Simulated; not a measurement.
**GaO+ (singlet): PBE0, B3LYP over a scan of the distance O1–Ga2, cc-pVDZ**

Aim: run GaO+ (singlet) with these functionals over a scan of the distance O1–Ga2, and hold them against the top wave-function level at the same points.

Computed with an electronic-structure code, Gaussian basis. Level: cc-pVDZ, all electrons in the functionals.

Plan: PBE0, B3LYP, at 1.355 Å; 1.502 Å; 1.671 Å; 1.864 Å; 2.061 Å; 2.332 Å; 2.701 Å; 3.145 Å; 3.627 Å; 4.428 Å; 5.601 Å.

4 further runs of the same task are left out: 4 for a known fault of the program. Runs told in other sessions of the task aren't counted.

### 1 The geometry

The geometry derives from a PBE0/def2-TZVP stationary point (not a proven minimum). One bond is set to the value named and the two fragments are kept rigid. No spin-orbit coupling is included. The filled d shell of Ga may be among the frozen orbitals whatever the setting's name suggests.

2 atoms, charge 1, spin multiplicity 1.

Atoms are counted from 1 here; the program's logs count them from 0.

Bond lengths: O1–Ga2 1.671 Å.

No dispersion term is added. B3LYP takes the VWN-RPA correlation.

The geometry shown and the zero of energy belong to the point 1.671 Å. The yardstick, FCI, and other wave-function levels (R restricted, U unrestricted, valence and pair active spaces) come from earlier runs.

### 2 PBE0, 1.355 Å

in.yaml reads:

```yaml
crystal:
  periodic: [false, false, false]
  atoms:
    - {symbol: O, position_ang: [0.000000, 0.000000, 0.000000]}
    - {symbol: Ga, position_ang: [0.000000, 0.000000, 1.355000]}
basis:
  gaussian: {orbitals: cc-pVDZ}
total_charge: 1
magnetization: {spin_polarized: true, initial_magnetization: 0}
hamiltonian: {xc: {name: PBE0}}
output: {forces: true, orbitals: {seedname: orbitals}}
```

Launch:

```bash
dft run in.yaml --threads 1 --pin off --events-out ev --progress --plain --max-ram 2816MiB --backend cpu
```

Output:

```text
Functional definition: PBE0
  name "PBE0"
  cite "Adamo & Barone, J. Chem. Phys. 110, 6158 (1999) doi:10.1063/1.478522"
  cite "Perdew, Burke & Ernzerhof, Phys. Rev. Lett. 77, 3865 (1996) doi:10.1103/PhysRevLett.77.3865"
  parent pbe
  parameter a = 0.25
  parameter kappa = 0.804
  parameter beta = 0.06672455060314922
  exchange = (1 - a)*pbe_x(kappa = kappa, mu = beta*pi^2/3) + a*exact_x
  correlation = pbe_c(beta = beta)
458 factors; integrals over basis functions are off by at most 2.9e-4 eV
mean field evaluation 1: about -54368.4325 eV, gradient 8.4e1 eV
mean field evaluation 2: about -54174.8882 eV, gradient 1.5e2 eV
mean field evaluation 4: about -54398.4890 eV, gradient 1.3e1 eV
mean field evaluation 8: about -54399.2851 eV, gradient 4.2e-1 eV
mean field evaluation 16: about -54399.3142 eV, gradient 3.4e-5 eV
mean field evaluation 32: about -54398.0659 eV, gradient 9.3e0 eV
mean field -54399.31419513 eV, -1999.1379234917 hartree, gradient 6.2e-6 eV, S^2 0.000000; 2 other end points of the search recorded, 0 dependent functions left out
the calculation of the forces begins
reference -54399.31422112 eV, -1999.1379244468 hartree; 19, 19 occupied and 22, 22 virtual orbitals, 458 factors
Total energy: -54399.31422112 eV, -1999.1379244468 hartree
Atom 0 at     0.000000     0.000000     0.000000 Å, force    -0.000000    -0.000000   -28.327889 eV/Å
Atom 1 at     0.000000     0.000000     1.355000 Å, force     0.000000     0.000000    28.327889 eV/Å
Dipole moment:     0.000000     0.000000     0.998048 e Å
```

It took 1.6 s on 1 thread of AMD EPYC 7R13, shared host.

From the report: ⟨S²⟩ of the determinant 0.000 (pure singlet: 0.00).

### 3 PBE0, 1.502 Å

Edit in.yaml of step 2 so:

```diff
@@ -4,3 +4,3 @@
     - {symbol: O, position_ang: [0.000000, 0.000000, 0.000000]}
-    - {symbol: Ga, position_ang: [0.000000, 0.000000, 1.355000]}
+    - {symbol: Ga, position_ang: [0.000000, 0.000000, 1.502000]}
 basis:
```

The command is unchanged.

Output, cut to the lines that bear on the results:

```text
Functional definition: PBE0
  name "PBE0"
  cite "Adamo & Barone, J. Chem. Phys. 110, 6158 (1999) doi:10.1063/1.478522"
  cite "Perdew, Burke & Ernzerhof, Phys. Rev. Lett. 77, 3865 (1996) doi:10.1103/PhysRevLett.77.3865"
  parent pbe
[...]
456 factors; integrals over basis functions are off by at most 4.3e-4 eV
[...]
mean field -54402.00000982 eV, -1999.2366253610 hartree, gradient 7.8e-8 eV, S^2 0.207433; 7 other end points of the search recorded, 0 dependent functions left out
[...]
reference -54402.00003465 eV, -1999.2366262734 hartree; 19, 19 occupied and 22, 22 virtual orbitals, 456 factors
Total energy: -54402.00003465 eV, -1999.2366262734 hartree
Atom 0 at     0.000000     0.000000     0.000000 Å, force    -0.000000    -0.000000   -10.833435 eV/Å
Atom 1 at     0.000000     0.000000     1.502000 Å, force     0.000000     0.000000    10.833435 eV/Å
Dipole moment:    -0.000000     0.000000     0.964906 e Å
```

Run time: 5 s. Hardware: 1 thread of AMD EPYC 7R13, shared host.

From the report: ⟨S²⟩ of the determinant 0.207 (pure singlet: 0.00).

### 4 PBE0, 1.671 Å

in.yaml reads:

```yaml
crystal:
  periodic: [false, false, false]
  atoms:
    - {symbol: O, position_ang: [0.000000, 0.000000, 0.000000]}
    - {symbol: Ga, position_ang: [0.000000, 0.000000, 1.671000]}
basis:
  gaussian: {orbitals: cc-pVDZ}
total_charge: 1
magnetization: {spin_polarized: true, initial_magnetization: 0}
hamiltonian: {xc: {name: PBE0}}
output: {orbitals: {seedname: orbitals}}
```

Same command.

Output, cut to the lines that bear on the results:

```text
Functional definition: PBE0
  name "PBE0"
  cite "Adamo & Barone, J. Chem. Phys. 110, 6158 (1999) doi:10.1063/1.478522"
  cite "Perdew, Burke & Ernzerhof, Phys. Rev. Lett. 77, 3865 (1996) doi:10.1103/PhysRevLett.77.3865"
  parent pbe
[...]
454 factors; integrals over basis functions are off by at most 5.8e-4 eV
[...]
mean field -54403.19789878 eV, -1999.2806469682 hartree, gradient 4.0e-6 eV, S^2 1.006169; 8 other end points of the search recorded, 0 dependent functions left out
reference -54403.19792147 eV, -1999.2806478022 hartree; 19, 19 occupied and 22, 22 virtual orbitals, 454 factors
Total energy: -54403.19792147 eV, -1999.2806478022 hartree
```

It took 6 s on 1 thread of AMD EPYC 7R13, shared host.

From the report: ⟨S²⟩ of the determinant 1.006 (pure singlet: 0.00). The determinant of PBE0 (⟨S²⟩ 1.01) is far from a pure spin state, so its energy mixes those of several spin states; that is harmless only where they are near-degenerate.

### 5 PBE0, 1.864 Å

Edit in.yaml of step 4 so:

```diff
@@ -4,3 +4,3 @@
     - {symbol: O, position_ang: [0.000000, 0.000000, 0.000000]}
-    - {symbol: Ga, position_ang: [0.000000, 0.000000, 1.671000]}
+    - {symbol: Ga, position_ang: [0.000000, 0.000000, 1.864000]}
 basis:
```

Launched as before.

Output, cut to the lines that bear on the results:

```text
Functional definition: PBE0
  name "PBE0"
  cite "Adamo & Barone, J. Chem. Phys. 110, 6158 (1999) doi:10.1063/1.478522"
  cite "Perdew, Burke & Ernzerhof, Phys. Rev. Lett. 77, 3865 (1996) doi:10.1103/PhysRevLett.77.3865"
  parent pbe
[...]
451 factors; integrals over basis functions are off by at most 7.2e-4 eV
[...]
mean field -54403.59524184 eV, -1999.2952490563 hartree, gradient 1.5e-5 eV, S^2 1.009986; 8 other end points of the search recorded, 0 dependent functions left out
reference -54403.59526391 eV, -1999.2952498674 hartree; 19, 19 occupied and 22, 22 virtual orbitals, 451 factors
Total energy: -54403.59526391 eV, -1999.2952498674 hartree
```

It took 3.9 s on 1 thread of AMD EPYC 7R13, shared host.

From the report: ⟨S²⟩ of the determinant 1.010 (pure singlet: 0.00). The determinant of PBE0 (⟨S²⟩ 1.01) is far from a pure spin state, so its energy mixes those of several spin states; that is harmless only where they are near-degenerate.

From 1.671 Å: -9.2 kcal/mol.

Orbitals, density, ELF and potential are computed afterwards from the orbital file.

Frontier orbitals at PBE0/cc-pVDZ (alpha spin), with the share of their density that lies nearest to each atom:

```csv
orbital,energy (eV),lies on
HOMO,-16.70,O1 96 %
LUMO,-12.36,Ga2 65 %; O1 35 %
```

ELF in a plane through or near 2 of the atoms.

Values, 10 rows by 14 columns:
```
0.00 0.00 0.00 0.00 0.00 0.00 0.00 0.00 0.00 0.00 0.00 0.00 0.00 0.00
0.00 0.00 0.00 0.00 0.00 0.00 0.00 0.01 0.06 0.21 0.23 0.07 0.00 0.00
0.00 0.00 0.00 0.01 0.03 0.03 0.03 0.07 0.17 0.39 0.73 0.66 0.07 0.00
0.00 0.00 0.01 0.17 0.36 0.37 0.26 0.18 0.18 0.19 0.41 0.84 0.66 0.03
0.00 0.00 0.07 0.54 0.81 0.60 0.72 0.17 0.50 0.61 0.22 0.59 0.91 0.19
0.00 0.00 0.09 0.63 0.84 0.16 0.76 0.18 0.63 0.69 0.20 0.55 0.92 0.25
0.00 0.00 0.04 0.36 0.64 0.64 0.53 0.19 0.21 0.25 0.31 0.70 0.83 0.10
0.00 0.00 0.00 0.05 0.13 0.13 0.10 0.13 0.18 0.26 0.60 0.89 0.33 0.01
0.00 0.00 0.00 0.00 0.01 0.01 0.01 0.04 0.14 0.40 0.63 0.44 0.02 0.00
0.00 0.00 0.00 0.00 0.00 0.00 0.00 0.00 0.01 0.03 0.02 0.00 0.00 0.00
```
The map spans 7.1 Å across and 5.2 Å up, centred on the molecule. Atoms in the plane (x, y in Å): O1 (-0.9, 0.0), Ga2 (0.9, 0.0).

On the surface of density 0.002 e/bohr³ the electrostatic potential runs from 3.85 V near O1 to 9.24 V near Ga2.

The spin density lies nearest to O1 59 %; Ga2 41 % (beta excess).

### 6 PBE0, 2.061 Å

Edit in.yaml of step 5 so:

```diff
@@ -4,3 +4,3 @@
     - {symbol: O, position_ang: [0.000000, 0.000000, 0.000000]}
-    - {symbol: Ga, position_ang: [0.000000, 0.000000, 1.864000]}
+    - {symbol: Ga, position_ang: [0.000000, 0.000000, 2.061000]}
 basis:
```

Same command.

Output, cut to the lines that bear on the results:

```text
Functional definition: PBE0
  name "PBE0"
  cite "Adamo & Barone, J. Chem. Phys. 110, 6158 (1999) doi:10.1063/1.478522"
  cite "Perdew, Burke & Ernzerhof, Phys. Rev. Lett. 77, 3865 (1996) doi:10.1103/PhysRevLett.77.3865"
  parent pbe
[...]
451 factors; integrals over basis functions are off by at most 7.5e-4 eV
[...]
mean field -54403.43154595 eV, -1999.2892333434 hartree, gradient 1.4e-5 eV, S^2 1.016439; 6 other end points of the search recorded, 0 dependent functions left out
reference -54403.43156764 eV, -1999.2892341404 hartree; 19, 19 occupied and 22, 22 virtual orbitals, 451 factors
Total energy: -54403.43156764 eV, -1999.2892341404 hartree
```

Wall time 4.2 s (1 thread of AMD EPYC 7R13, shared host).

From the report: ⟨S²⟩ of the determinant 1.016 (pure singlet: 0.00). The determinant of PBE0 (⟨S²⟩ 1.02) is far from a pure spin state, so its energy mixes those of several spin states; that is harmless only where they are near-degenerate.

From 1.671 Å: -5.4 kcal/mol.

### 7 PBE0, 2.332 Å

Edit in.yaml of step 6 so:

```diff
@@ -4,3 +4,3 @@
     - {symbol: O, position_ang: [0.000000, 0.000000, 0.000000]}
-    - {symbol: Ga, position_ang: [0.000000, 0.000000, 2.061000]}
+    - {symbol: Ga, position_ang: [0.000000, 0.000000, 2.332000]}
 basis:
```

The command is unchanged.

Output, cut to the lines that bear on the results:

```text
Functional definition: PBE0
  name "PBE0"
  cite "Adamo & Barone, J. Chem. Phys. 110, 6158 (1999) doi:10.1063/1.478522"
  cite "Perdew, Burke & Ernzerhof, Phys. Rev. Lett. 77, 3865 (1996) doi:10.1103/PhysRevLett.77.3865"
  parent pbe
[...]
451 factors; integrals over basis functions are off by at most 7.8e-4 eV
[...]
mean field -54403.14445741 eV, -1999.2786830340 hartree, gradient 5.2e-6 eV, S^2 1.012903; 8 other end points of the search recorded, 0 dependent functions left out
reference -54403.14447851 eV, -1999.2786838097 hartree; 19, 19 occupied and 22, 22 virtual orbitals, 451 factors
Total energy: -54403.14447851 eV, -1999.2786838097 hartree
```

Run time: 4.5 s. Hardware: 1 thread of AMD EPYC 7R13, shared host.

From the report: ⟨S²⟩ of the determinant 1.013 (pure singlet: 0.00). The determinant of PBE0 (⟨S²⟩ 1.01) is far from a pure spin state, so its energy mixes those of several spin states; that is harmless only where they are near-degenerate.

From 1.671 Å: +1.2 kcal/mol.

Orbitals, density, ELF and potential are computed afterwards from the orbital file.

Frontier orbitals at PBE0/cc-pVDZ (alpha spin), with the share of their density that lies nearest to each atom:

```csv
orbital,energy (eV),lies on
HOMO,-15.66,O1 61 %; Ga2 39 %
LUMO,-11.03,O1 93 %; Ga2 7 %
```

ELF in a plane through or near 2 of the atoms.

Values, 10 rows by 14 columns:
```
0.00 0.00 0.00 0.00 0.00 0.00 0.00 0.00 0.00 0.01 0.00 0.00 0.00 0.00
0.00 0.00 0.00 0.00 0.01 0.00 0.00 0.04 0.38 0.57 0.44 0.09 0.01 0.00
0.00 0.00 0.00 0.06 0.19 0.12 0.02 0.12 0.62 0.69 0.83 0.68 0.17 0.00
0.00 0.00 0.10 0.42 0.75 0.63 0.17 0.17 0.29 0.24 0.40 0.82 0.79 0.03
0.00 0.00 0.20 0.64 0.89 0.71 0.46 0.18 0.34 0.66 0.23 0.54 0.90 0.14
0.00 0.00 0.15 0.55 0.67 0.26 0.62 0.18 0.54 0.32 0.30 0.49 0.89 0.18
0.00 0.00 0.05 0.26 0.72 0.87 0.51 0.18 0.20 0.30 0.26 0.66 0.90 0.08
0.00 0.00 0.01 0.06 0.30 0.44 0.14 0.11 0.36 0.37 0.59 0.89 0.51 0.01
0.00 0.00 0.00 0.01 0.05 0.07 0.01 0.04 0.48 0.69 0.78 0.45 0.07 0.00
0.00 0.00 0.00 0.00 0.00 0.00 0.00 0.00 0.04 0.08 0.04 0.00 0.00 0.00
```
The map spans 7.5 Å across and 5.2 Å up, centred on the molecule. Atoms in the plane (x, y in Å): O1 (-1.2, 0.0), Ga2 (1.2, 0.0).

On the surface of density 0.002 e/bohr³ the electrostatic potential runs from 3.79 V near O1 to 8.36 V near Ga2.

The spin density lies nearest to O1 81 % (both signs); Ga2 19 %.

### 8 PBE0, 2.701 Å

in.yaml reads:

```yaml
crystal:
  periodic: [false, false, false]
  atoms:
    - {symbol: O, position_ang: [0.000000, 0.000000, 0.000000]}
    - {symbol: Ga, position_ang: [0.000000, 0.000000, 2.701000]}
basis:
  gaussian: {orbitals: cc-pVDZ}
total_charge: 1
magnetization: {spin_polarized: true, initial_magnetization: 0}
hamiltonian: {xc: {name: PBE0}}
output: {forces: true, orbitals: {seedname: orbitals}}
```

Same command.

Output, cut to the lines that bear on the results:

```text
Functional definition: PBE0
  name "PBE0"
  cite "Adamo & Barone, J. Chem. Phys. 110, 6158 (1999) doi:10.1063/1.478522"
  cite "Perdew, Burke & Ernzerhof, Phys. Rev. Lett. 77, 3865 (1996) doi:10.1103/PhysRevLett.77.3865"
  parent pbe
[...]
451 factors; integrals over basis functions are off by at most 9.5e-4 eV
[...]
mean field -54403.19479690 eV, -1999.2805329761 hartree, gradient 8.1e-7 eV, S^2 1.002378; 6 other end points of the search recorded, 0 dependent functions left out
[...]
reference -54403.19481821 eV, -1999.2805337592 hartree; 19, 19 occupied and 22, 22 virtual orbitals, 451 factors
Total energy: -54403.19481821 eV, -1999.2805337592 hartree
Atom 0 at     0.000000     0.000000     0.000000 Å, force    -0.000000     0.000000     0.024603 eV/Å
Atom 1 at     0.000000     0.000000     2.701000 Å, force    -0.000000    -0.000000    -0.024603 eV/Å
Dipole moment:     0.000000     0.000000     0.244350 e Å
```

Run time: 4.2 s. Hardware: 1 thread of AMD EPYC 7R13, shared host.

From the report: ⟨S²⟩ of the determinant 1.002 (pure singlet: 0.00). The determinant of PBE0 (⟨S²⟩ 1.00) is far from a pure spin state, so its energy mixes those of several spin states; that is harmless only where they are near-degenerate.

From 1.671 Å: +0.1 kcal/mol.

### 9 PBE0, 3.145 Å

in.yaml reads:

```yaml
crystal:
  periodic: [false, false, false]
  atoms:
    - {symbol: O, position_ang: [0.000000, 0.000000, 0.000000]}
    - {symbol: Ga, position_ang: [0.000000, 0.000000, 3.145000]}
basis:
  gaussian: {orbitals: cc-pVDZ}
total_charge: 1
magnetization: {spin_polarized: true, initial_magnetization: 0}
hamiltonian: {xc: {name: PBE0}}
output: {orbitals: {seedname: orbitals}}
```

The command is unchanged.

Output, cut to the lines that bear on the results:

```text
Functional definition: PBE0
  name "PBE0"
  cite "Adamo & Barone, J. Chem. Phys. 110, 6158 (1999) doi:10.1063/1.478522"
  cite "Perdew, Burke & Ernzerhof, Phys. Rev. Lett. 77, 3865 (1996) doi:10.1103/PhysRevLett.77.3865"
  parent pbe
[...]
451 factors; integrals over basis functions are off by at most 9.4e-4 eV
[...]
mean field -54403.12187205 eV, -1999.2778530375 hartree, gradient 9.1e-6 eV, S^2 1.002379; 6 other end points of the search recorded, 0 dependent functions left out
reference -54403.12189406 eV, -1999.2778538464 hartree; 19, 19 occupied and 22, 22 virtual orbitals, 451 factors
Total energy: -54403.12189406 eV, -1999.2778538464 hartree
```

It took 3.7 s on 1 thread of AMD EPYC 7R13, shared host.

From the report: ⟨S²⟩ of the determinant 1.002 (pure singlet: 0.00). The determinant of PBE0 (⟨S²⟩ 1.00) is far from a pure spin state, so its energy mixes those of several spin states; that is harmless only where they are near-degenerate.

From 1.671 Å: +1.8 kcal/mol.

### 10 PBE0, 3.627 Å

in.yaml reads:

```yaml
crystal:
  periodic: [false, false, false]
  atoms:
    - {symbol: O, position_ang: [0.000000, 0.000000, 0.000000]}
    - {symbol: Ga, position_ang: [0.000000, 0.000000, 3.627000]}
basis:
  gaussian: {orbitals: cc-pVDZ}
total_charge: 1
magnetization: {spin_polarized: true, initial_magnetization: 0}
hamiltonian: {xc: {name: PBE0}}
output: {forces: true, orbitals: {seedname: orbitals}}
```

The command is unchanged.

Output, cut to the lines that bear on the results:

```text
Functional definition: PBE0
  name "PBE0"
  cite "Adamo & Barone, J. Chem. Phys. 110, 6158 (1999) doi:10.1063/1.478522"
  cite "Perdew, Burke & Ernzerhof, Phys. Rev. Lett. 77, 3865 (1996) doi:10.1103/PhysRevLett.77.3865"
  parent pbe
[...]
451 factors; integrals over basis functions are off by at most 8.2e-4 eV
[...]
mean field -54403.01405860 eV, -1999.2738909660 hartree, gradient 4.7e-6 eV, S^2 1.002377; 5 other end points of the search recorded, 0 dependent functions left out
[...]
reference -54403.01408053 eV, -1999.2738917720 hartree; 19, 19 occupied and 22, 22 virtual orbitals, 451 factors
Total energy: -54403.01408053 eV, -1999.2738917720 hartree
Atom 0 at     0.000000     0.000000     0.000000 Å, force    -0.000000    -0.000000     0.203758 eV/Å
Atom 1 at     0.000000     0.000000     3.627000 Å, force     0.000000    -0.000000    -0.203758 eV/Å
Dipole moment:     0.000000     0.000000     0.621098 e Å
```

Run time: 5.5 s. Hardware: 1 thread of AMD EPYC 7R13, shared host.

From the report: ⟨S²⟩ of the determinant 1.002 (pure singlet: 0.00). The determinant of PBE0 (⟨S²⟩ 1.00) is far from a pure spin state, so its energy mixes those of several spin states; that is harmless only where they are near-degenerate.

From 1.671 Å: +4.2 kcal/mol.

### 11 PBE0, 4.428 Å

Edit in.yaml of step 10 so:

```diff
@@ -4,3 +4,3 @@
     - {symbol: O, position_ang: [0.000000, 0.000000, 0.000000]}
-    - {symbol: Ga, position_ang: [0.000000, 0.000000, 3.627000]}
+    - {symbol: Ga, position_ang: [0.000000, 0.000000, 4.428000]}
 basis:
```

The command is unchanged.

Output, cut to the lines that bear on the results:

```text
Functional definition: PBE0
  name "PBE0"
  cite "Adamo & Barone, J. Chem. Phys. 110, 6158 (1999) doi:10.1063/1.478522"
  cite "Perdew, Burke & Ernzerhof, Phys. Rev. Lett. 77, 3865 (1996) doi:10.1103/PhysRevLett.77.3865"
  parent pbe
[...]
451 factors; integrals over basis functions are off by at most 6.1e-4 eV
[...]
mean field -54402.89128226 eV, -1999.2693790191 hartree, gradient 6.4e-8 eV, S^2 1.002371; 4 other end points of the search recorded, 0 dependent functions left out
[...]
reference -54402.89130532 eV, -1999.2693798664 hartree; 19, 19 occupied and 22, 22 virtual orbitals, 451 factors
Total energy: -54402.89130532 eV, -1999.2693798664 hartree
Atom 0 at     0.000000     0.000000     0.000000 Å, force    -0.000000    -0.000000     0.103013 eV/Å
Atom 1 at     0.000000     0.000000     4.428000 Å, force    -0.000000     0.000000    -0.103013 eV/Å
Dipole moment:     0.000000    -0.000000     0.858822 e Å
```

Wall time 4.2 s (1 thread of AMD EPYC 7R13, shared host).

From the report: ⟨S²⟩ of the determinant 1.002 (pure singlet: 0.00). The determinant of PBE0 (⟨S²⟩ 1.00) is far from a pure spin state, so its energy mixes those of several spin states; that is harmless only where they are near-degenerate.

From 1.671 Å: +7.1 kcal/mol.

### 12 PBE0, 5.601 Å

in.yaml reads:

```yaml
crystal:
  periodic: [false, false, false]
  atoms:
    - {symbol: O, position_ang: [0.000000, 0.000000, 0.000000]}
    - {symbol: Ga, position_ang: [0.000000, 0.000000, 5.601000]}
basis:
  gaussian: {orbitals: cc-pVDZ}
total_charge: 1
magnetization: {spin_polarized: true, initial_magnetization: 0}
hamiltonian: {xc: {name: PBE0}}
output: {orbitals: {seedname: orbitals}}
```

Launched as before.

Output, cut to the lines that bear on the results:

```text
Functional definition: PBE0
  name "PBE0"
  cite "Adamo & Barone, J. Chem. Phys. 110, 6158 (1999) doi:10.1063/1.478522"
  cite "Perdew, Burke & Ernzerhof, Phys. Rev. Lett. 77, 3865 (1996) doi:10.1103/PhysRevLett.77.3865"
  parent pbe
[...]
451 factors; integrals over basis functions are off by at most 1.3e-4 eV
[...]
mean field -54402.82917647 eV, -1999.2670966732 hartree, gradient 6.9e-7 eV, S^2 1.002368; 5 other end points of the search recorded, 0 dependent functions left out
reference -54402.82920119 eV, -1999.2670975818 hartree; 19, 19 occupied and 22, 22 virtual orbitals, 451 factors
Total energy: -54402.82920119 eV, -1999.2670975818 hartree
```

It took 3.6 s on 1 thread of AMD EPYC 7R13, shared host.

From the report: ⟨S²⟩ of the determinant 1.002 (pure singlet: 0.00). The determinant of PBE0 (⟨S²⟩ 1.00) is far from a pure spin state, so its energy mixes those of several spin states; that is harmless only where they are near-degenerate.

From 1.671 Å: +8.5 kcal/mol.

### 13 B3LYP, 1.355 Å

in.yaml reads:

```yaml
crystal:
  periodic: [false, false, false]
  atoms:
    - {symbol: O, position_ang: [0.000000, 0.000000, 0.000000]}
    - {symbol: Ga, position_ang: [0.000000, 0.000000, 1.355000]}
basis:
  gaussian: {orbitals: cc-pVDZ}
total_charge: 1
magnetization: {spin_polarized: true, initial_magnetization: 0}
hamiltonian: {xc: {name: B3LYP}}
```

The command is unchanged.

Output, cut to the lines that bear on the results:

```text
Functional definition: B3LYP
  name "B3LYP"
  cite "Stephens, Devlin, Chabalowski & Frisch, J. Phys. Chem. 98, 11623 (1994) doi:10.1021/j100096a001"
  cite "Becke, Phys. Rev. A 38, 3098 (1988) doi:10.1103/PhysRevA.38.3098"
  cite "Lee, Yang & Parr, Phys. Rev. B 37, 785 (1988) doi:10.1103/PhysRevB.37.785"
  cite "Vosko, Wilk & Nusair, Can. J. Phys. 58, 1200 (1980) doi:10.1139/p80-159"
[...]
458 factors; integrals over basis functions are off by at most 2.9e-4 eV
[...]
mean field -54409.68508000 eV, -1999.5190464810 hartree, gradient 2.0e-5 eV, S^2 0.000000; 2 other end points of the search recorded, 0 dependent functions left out
reference -54409.68525603 eV, -1999.5190529498 hartree; 19, 19 occupied and 22, 22 virtual orbitals, 458 factors
Total energy: -54409.68525603 eV, -1999.5190529498 hartree
```

It took 1.1 s on 1 thread of AMD EPYC 7R13, shared host.

From the report: ⟨S²⟩ of the determinant 0.000 (pure singlet: 0.00).

(Part 1 of 2 ends here.)
